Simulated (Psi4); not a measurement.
# I2 (iodine), step by step

Wanted: a geometry optimisation (PBEh-3c/def2-mSVP), then the harmonic vibrations of I2 (iodine). 

The calculation is run with Psi4 1.11.

**What is known from experiment.**

Time-resolved x-ray scattering from vapour at about 373 K and 50 Torr, pumped at 520 nm, gives an I–I separation of $2.3 \pm 0.4$ Å at the start of dissociation, against a known value quoted as 2.666 Å [1]. For the excited B state the same experiment gives an equilibrium separation of $3.7 \pm 0.1$ Å, in line with the range of about 3.6–3.8 Å expected for the vibrational levels involved [1]. This is not the potential minimum, which lies near 3.0 Å. The B-state beat appears at an angular frequency of $11.6 \pm 1.1$ rad/ps [1], or roughly 60 cm$^{-1}$, about half the harmonic wavenumber of that state.

Emission bands from a discharge have a mean spacing of 210 cm$^{-1}$, matching an earlier ground-state vibrational interval [2]. This is an anharmonic spacing, not the harmonic wavenumber; anharmonicity puts even the fundamental about 1 cm$^{-1}$ below the harmonic value.

Two B–X lines, measured against a frequency comb and corrected for pressure and power shifts, have $a_1$ hyperfine components at $576\,280\,542\,700.5$ kHz for P(34) 39-0 and $576\,292\,529\,065.3$ kHz for R(36) 39-0, each known to about 5 kHz [4]. Because they end on $v'=39$, they lie roughly 0.4 eV above the energy between the two potential minima.

Hyperfine fits give the iodine quadrupole coupling as a difference, $\Delta eQq$, B state minus X state:

- R(37) 16-1: $1935.034 \pm 0.002$ MHz [3]
- P(33) 16-1: $1935.059 \pm 0.003$ MHz [3]
- R(101) 17-1: $1933.277 \pm 0.002$ MHz [3]
- P(131) 18-1: $1931.596 \pm 0.003$ MHz [3]
- P(34) 39-0: $1898.753 \pm 0.003$ MHz [4]
- R(36) 39-0: $1898.719 \pm 0.004$ MHz [4]

These belong to different rovibrational levels, so their spread is not experimental scatter. The corresponding difference in the scalar spin–spin constant is $-9.1 \pm 0.2$ kHz for P(34) 39-0 [4].

Sources

[1] "Characterizing dissociative motion in time-resolved x-ray scattering from gas-phase diatomic molecules" (2019, arXiv:1902.01972)
[2] "Description and Analysis of the First Spectrum of Iodine" (1959, doi:10.6028/Jres.063A.001)
[3] "Absolute frequency measurements and hyperfine structures of the molecular iodine transitions at 578 nm" (2016, arXiv:1603.07416)
[4] "Measurement of transition frequencies and hyperfine constants of molecular iodine at 520.2 nm" (2024, arXiv:2409.16522)

This is context; the session makes no direct comparison.

## (1) The system as given

I2 has 2 atoms, charge 0, and is taken as a singlet. As SMILES, `II`. The shape is that of a GFN2-xTB optimisation. The run starts from this shape.

Bond lengths: I1–I2 2.665 Å.

## (2) A geometry optimisation at PBEh-3c/def2-mSVP (density fitting, core potential) (run 1)

File calc.py:

```python
import psi4

psi4.set_memory('1600 MB')
psi4.set_num_threads(1)
psi4.set_output_file('i2.out', False)

m = psi4.geometry("""
I      0.00000000     0.00000000     0.00000000
I      0.00000000     0.00000000     5.03613902
units au
symmetry c1
""")

psi4.set_options(dict(reference='rks', geom_maxiter=60))

energy_value, wavefunction = psi4.optimize('pbeh-3c', return_wfn=True)
print('E =', round(energy_value, 9))
print(m.to_string(dtype='xyz', units='Angstrom'))
```

Run with:

```console
python calc.py
```

i2.out:

```text
Psi4 1.11 release

gradient() will perform analytic gradient computation.

   => Loading Basis Set <=

    Name: DEF2-MSVP
    Role: ORBITAL
    Keyword: BASIS

    !!!  WARNING: ECP capability is in beta. Please check occupations closely.  !!!

   => PBEH3C: Empirical Dispersion <=

        s6 =       1.000000
        s8 =       0.000000
        a1 =       0.486000
        a2 =       4.500000

         ---------------------------------------------------------
                                   SCF
                              RKS Reference
                        1 Threads,   1525 MiB Core
         ---------------------------------------------------------

  ==> Geometry <==

    Molecular point group: c1
    Full point group: D_inf_h

    Geometry (in Bohr), charge = 0, multiplicity = 1:

       Center              X                  Y                   Z               Mass
    ------------   -----------------  -----------------  -----------------  -----------------
         I            0.000000000000     0.000000000000    -2.518069510000   126.904471900000
         I            0.000000000000     0.000000000000     2.518069510000   126.904471900000

  Running in c1 symmetry.

  Rotational constants: A = ************  B =      0.03741  C =      0.03741 [cm^-1]
  Rotational constants: A = ************  B =   1121.43107  C =   1121.43107 [MHz]
  Nuclear repulsion =  124.103007783927296

  Charge       = 0
  Multiplicity = 1
  Electrons    = 50
  Nalpha       = 25
  Nbeta        = 25

  ==> Algorithm <==

  SCF Algorithm Type is DF.
  DIIS enabled.
  MOM disabled.
  Fractional occupation disabled.
  Guess Type is SAD.
  Energy threshold   = 1.00e-08
  Density threshold  = 1.00e-08
  Integral threshold = 1.00e-12

  ==> Primary Basis <==

  Basis Set: DEF2-MSVP
    Blend: DEF2-MSVP
    Number of shells: 20
    Number of basis functions: 52
    Number of Cartesian functions: 56
    Spherical Harmonics?: true
    Max angular momentum: 2

  Core potential: DEF2-MSVP
    Number of shells: 8
    Number of ECP primitives: 58
    Number of ECP core electrons: 56
    Max angular momentum: 3

  ==> DFT Potential <==

   => LibXC <=

    Version 7.1.2

   => Composite Functional: PBEH3C <=

    PBE Hybrid based 3C composite method with a small basis set, gCP and D3(BJ)

    Deriv               =              1
    GGA                 =           TRUE
    Meta                =          FALSE

    Exchange Hybrid     =           TRUE
    MP2 Hybrid          =          FALSE

   => Exchange Functionals <=

    0.5800     XC_GGA_X_PBE

   => Exact (HF) Exchange <=

    0.4200               HF

   => Correlation Functionals <=

    1.0000     XC_GGA_C_PBE

   => LibXC Density Thresholds  <==

    XC_GGA_C_PBE:  1.00E-12
    XC_GGA_X_PBE:  1.00E-15

   => Molecular Quadrature <=

    Radial Scheme          =       TREUTLER
    Pruning Scheme         =           NONE
    Nuclear Scheme         =       TREUTLER

    Blocking Scheme        =         OCTREE
    BS radius alpha        =              1
    Pruning alpha          =              1
    Radial Points          =             75
    Spherical Points       =            302
    Total Points           =          39056
    Total Blocks           =            370
    Max Points             =            249
    Max Functions          =             52
    Weights Tolerance      =       1.00E-15

   => Loading Basis Set <=

    Name: (DEF2-MSVP AUX)
    Role: JKFIT
    Keyword: DF_BASIS_SCF

  ==> Integral Setup <==

  DFHelper Memory: AOs need 0.011 GiB; user supplied 1.067 GiB.
  SCF_SUBTYPE=INCORE selected. In-core MEM_DF algorithm will be used.
  Using in-core AOs.

  ==> MemDFJK: Density-Fitted J/K Matrices <==

    J tasked:                   Yes
    K tasked:                   Yes
    wK tasked:                   No
    Memory [MiB]:              1092
    Algorithm:                 Core
    Schwarz Cutoff:           1E-12
    Mask sparsity (%):       0.9615
    Fitting Condition:        1E-10

   => Auxiliary Basis Set <=

  Basis Set: (DEF2-MSVP AUX)
    Blend: DEF2-UNIVERSAL-JKFIT
    Number of shells: 92
    Number of basis functions: 436
    Number of Cartesian functions: 618
    Spherical Harmonics?: true
    Max angular momentum: 5

  Cached 100.0% of DFT collocation blocks in 0.051 [GiB].

  Minimum eigenvalue in the overlap matrix is 2.7916900998E-02.
  Reciprocal condition number of the overlap matrix is 8.4937715819E-03.
    Using symmetric orthogonalization.

  ==> Pre-Iterations <==

  SCF Guess: Superposition of Atomic Densities via on-the-fly atomic UHF (no occupation information).

   -------------------------
    Irrep   Nso     Nmo
   -------------------------
     A         52      52
   -------------------------
    Total      52      52
   -------------------------

  ==> Iterations <==

                           Total Energy        Delta E     RMS |[F,P]|

[... 1 line left out ...]
   @DF-RKS iter   1:  -595.35457536911906   -5.77761e+00   9.43590e-03 DIIS/ADIIS
[... 1 line left out ...]
   @DF-RKS iter   3:  -595.50054354721135   -4.66651e-02   5.57424e-04 DIIS/ADIIS
[... 1 line left out ...]
   @DF-RKS iter   5:  -595.50111427318870   -7.50649e-05   1.08419e-05 DIIS
[... 1 line left out ...]
   @DF-RKS iter   7:  -595.50111464072347   -1.32112e-08   2.18427e-07 DIIS
[... 1 line left out ...]
   @DF-RKS iter   9:  -595.50111464122836   -7.73070e-12   4.14939e-09 DIIS
[... 27 lines left out ...]
    Final Occupation by Irrep:
[... 9 lines left out ...]
    Nuclear Repulsion Energy =            124.1030077839272963
[... 1 line left out ...]
    Two-Electron Energy =                 590.2203700882039357
[... 1 line left out ...]
    Empirical Dispersion Energy =           0.0008466597744899
[... 1 line left out ...]
    Total Energy =                       -595.5011146412283551
[... 15 lines left out ...]
 Dipole Y            :          0.0000000            0.0000000            0.0000000
[... 77 lines left out ...]
    Weights Tolerance      =       1.00E-15
[... 35 lines left out ...]
	Measures of convergence in internal coordinates in au.
[... 6 lines left out ...]
	  Convergence Criteria     1.00e-06 *    3.00e-04 *             o    1.20e-03 *             o~
[... 96 lines left out ...]
                           Total Energy        Delta E     RMS |[F,P]|
[... 2 lines left out ...]
   @DF-RKS iter   1:  -595.50111524502051   -8.60535e-04   1.78587e-05 DIIS
[... 1 line left out ...]
   @DF-RKS iter   3:  -595.50111583916828   -3.43501e-07   6.82248e-07 DIIS
[... 1 line left out ...]
   @DF-RKS iter   5:  -595.50111583966896   -2.55795e-11   5.28842e-09 DIIS
[... 7 lines left out ...]
    Final Occupation by Irrep:
[... 9 lines left out ...]
    Nuclear Repulsion Energy =            123.8756288362756521
[... 1 line left out ...]
    Two-Electron Energy =                 589.9926698168736721
[... 1 line left out ...]
    Empirical Dispersion Energy =           0.0008359868564985
[... 1 line left out ...]
    Total Energy =                       -595.5011158396689552
[... 15 lines left out ...]
 Dipole Y            :         -0.0000000            0.0000000           -0.0000000
[... 40 lines left out ...]
    Weights Tolerance      =       1.00E-15
[... 35 lines left out ...]
	Measures of convergence in internal coordinates in au.
[... 6 lines left out ...]
	  Convergence Criteria     1.00e-06 *    3.00e-04 *             o    1.20e-03 *             o
[... 47 lines left out ...]
  Basis Set: (DEF2-MSVP AUX)
    Blend: DEF2-UNIVERSAL-JKFIT
    Number of shells: 92
    Number of basis functions: 436
    Number of Cartesian functions: 618
    Spherical Harmonics?: true
    Max angular momentum: 5

  Cached 100.0% of DFT collocation blocks in 0.051 [GiB].

  Minimum eigenvalue in the overlap matrix is 2.8009859260E-02.
  Reciprocal condition number of the overlap matrix is 8.5269241265E-03.
    Using symmetric orthogonalization.

  ==> Iterations <==

                           Total Energy        Delta E     RMS |[F,P]|

   @DF-RKS iter   0:  -595.50151823493320   -5.95502e+02   4.68486e-05
   @DF-RKS iter   1:  -595.50111647026029    4.01765e-04   8.25009e-06 DIIS
   @DF-RKS iter   2:  -595.50111652371641   -5.34561e-08   6.34514e-06 DIIS
   @DF-RKS iter   3:  -595.50111659707954   -7.33631e-08   3.13958e-07 DIIS
   @DF-RKS iter   4:  -595.50111659717982   -1.00272e-10   5.35935e-08 DIIS
   @DF-RKS iter   5:  -595.50111659718607   -6.25278e-12   2.48589e-09 DIIS
  Energy and wave function converged.

  ==> Post-Iterations <==

   Electrons on quadrature grid:
      Ntotal   =   49.9999976600 ; deviation = -2.340e-06

    Orbital Energies [Eh]
    ---------------------

    Doubly Occupied:

       1A     -7.128248     2A     -7.128229     3A     -5.113759
       4A     -5.113564     5A     -5.093938     6A     -5.093938
       7A     -5.093918     8A     -5.093918     9A     -2.069852
[... 4 lines of this table left out ...]
      22A     -0.370804    23A     -0.370804    24A     -0.303004
      25A     -0.303004

    Virtual:

      26A     -0.124174    27A      0.252116    28A      0.292732
      29A      0.321637    30A      0.321637    31A      0.327963
      32A      0.412774    33A      0.412774    34A      0.422379
[... 5 lines of this table left out ...]
      50A     18.889206    51A     55.870457    52A     56.012732

    Final Occupation by Irrep:
              A
    DOCC [    25 ]
    NA   [    25 ]
    NB   [    25 ]

  @DF-RKS Final Energy:  -595.50111659718607

   => Energetics <=

    Nuclear Repulsion Energy =            123.9805501343805503
    One-Electron Energy =               -1282.8128837684334940
    Two-Electron Energy =                 590.0977395086011938
    DFT Exchange-Correlation Energy =     -26.7673633910318109
    Empirical Dispersion Energy =           0.0008409192975484
    VV10 Nonlocal Energy =                  0.0000000000000000
    Total Energy =                       -595.5011165971860692

Computation Completed

Properties will be evaluated at   0.000000,   0.000000,   0.000000 [a0]

Properties computed using the SCF density matrix

 Multipole Moments:

 ------------------------------------------------------------------------------------
     Multipole            Electronic (a.u.)      Nuclear  (a.u.)        Total (a.u.)
 ------------------------------------------------------------------------------------

 L = 1.  Multiply by 2.5417464519 to convert [e a0] to [Debye]
 Dipole X            :         -0.0000000            0.0000000           -0.0000000
 Dipole Y            :          0.0000000            0.0000000            0.0000000
 Dipole Z            :          0.0000000            0.0000000            0.0000000
 Magnitude           :                                                    0.0000000

 ------------------------------------------------------------------------------------

	total time  =          0 seconds =       0.00 minutes

         ------------------------------------------------------------
                                   SCF GRAD
         ------------------------------------------------------------

  ==> Geometry <==

    Molecular point group: c1
    Full point group: D_inf_h

    Geometry (in Bohr), charge = 0, multiplicity = 1:

       Center              X                  Y                   Z               Mass
    ------------   -----------------  -----------------  -----------------  -----------------
         I            0.000000000000     0.000000000000    -2.520556649098   126.904471900000
         I            0.000000000000     0.000000000000     2.520556649098   126.904471900000

  Nuclear repulsion =  123.980550134380550

   => Molecular Quadrature <=

    Radial Scheme          =       TREUTLER
    Pruning Scheme         =           NONE
    Nuclear Scheme         =       TREUTLER

    Blocking Scheme        =         OCTREE
    BS radius alpha        =              1
    Pruning alpha          =              1
    Radial Points          =             75
    Spherical Points       =            302
    Total Points           =          39056
    Total Blocks           =            370
    Max Points             =            249
    Max Functions          =             52
    Weights Tolerance      =       1.00E-15

  -Total Gradient:
     Atom            X                  Y                   Z
    ------   -----------------  -----------------  -----------------
       1        0.000000000000    -0.000000000000    -0.000002837670
       2        0.000000000000    -0.000000000000     0.000002837671

	total time  =          1 seconds =       0.02 minutes

    			-----------------------------------------

    			 OPTKING 3.0: for geometry optimizations

    			        with contributions from

    			-----------------------------------------

	                            ===> Fragment 1 <==

	 Z (Atomic Numbers)          Masses                          Geom
	      53.000000            126.904472         0.00000000  0.00000000 -2.52055665
	      53.000000            126.904472         0.00000000  0.00000000  2.52055665

	 - Coordinate -           - BOHR/RAD -       - ANG/DEG -
	 R(1,2)           =         5.041113           2.667642

	        --- Internal Coordinate Step in ANG or DEG, aJ/ANG or AJ/DEG ---
	-------------------------------------------------------------------------------
	           Coordinate      Previous         Force          Change          New
	           ----------      --------        ------          ------        ------
	               R(1,2)       2.66764       -0.00002       -0.00001       2.66763
	-------------------------------------------------------------------------------

	                                 ==> Convergence Check <==

	Measures of convergence in internal coordinates in au.

	Criteria marked as inactive (o), active & met (*), and active & unmet ( ).

	----------------------------------------------------------------------------------------------
	   Step    Total Energy     Delta E     Max Force     RMS Force      Max Disp      RMS Disp
	----------------------------------------------------------------------------------------------
	  Convergence Criteria     1.00e-06 *    3.00e-04 *             o    1.20e-03 *             o
	----------------------------------------------------------------------------------------------
	     3    -595.50111660   -7.58e-07 *    2.84e-06 *    2.84e-06 o    2.29e-05 *    2.29e-05 o  ~
	----------------------------------------------------------------------------------------------

Next Geometry in Ang
	Fragment 1 (Ang)

	    I   0.0000000000   0.0000000000  -1.3338150729
	    I   0.0000000000   0.0000000000   1.3338150729

    Final optimized geometry and variables:
    Molecular point group: c1
    Full point group: D_inf_h

    Geometry (in Bohr), charge = 0, multiplicity = 1:

    I            0.000000000000     0.000000000000    -2.520556649098
    I            0.000000000000     0.000000000000     2.520556649098

[set-up sections that repeat, and orbital energies of the middle runs, are left out above]
```

The script printed:

```text
Optimizer: Optimization complete!
E = -595.501116597
2
0 1 I2
I                     0.000000000000     0.000000000000    -1.333821136905
I                     0.000000000000     0.000000000000     1.333821136905
```

Run time: 7.8 s. Hardware: 1 thread of Intel Xeon 6975P-C (Granite Rapids), shared host; peak memory 0.31 GiB.

The path in brief:

```csv
step,energy from the first frame kept (eV),largest force (eV/Å)
0,0.0000,0.0315
1,0.0000,0.0271
2,-0.0001,0.0001
```

After the run. Bond lengths: I1–I2 2.668 Å.

(Part 1 of 2 ends here.)
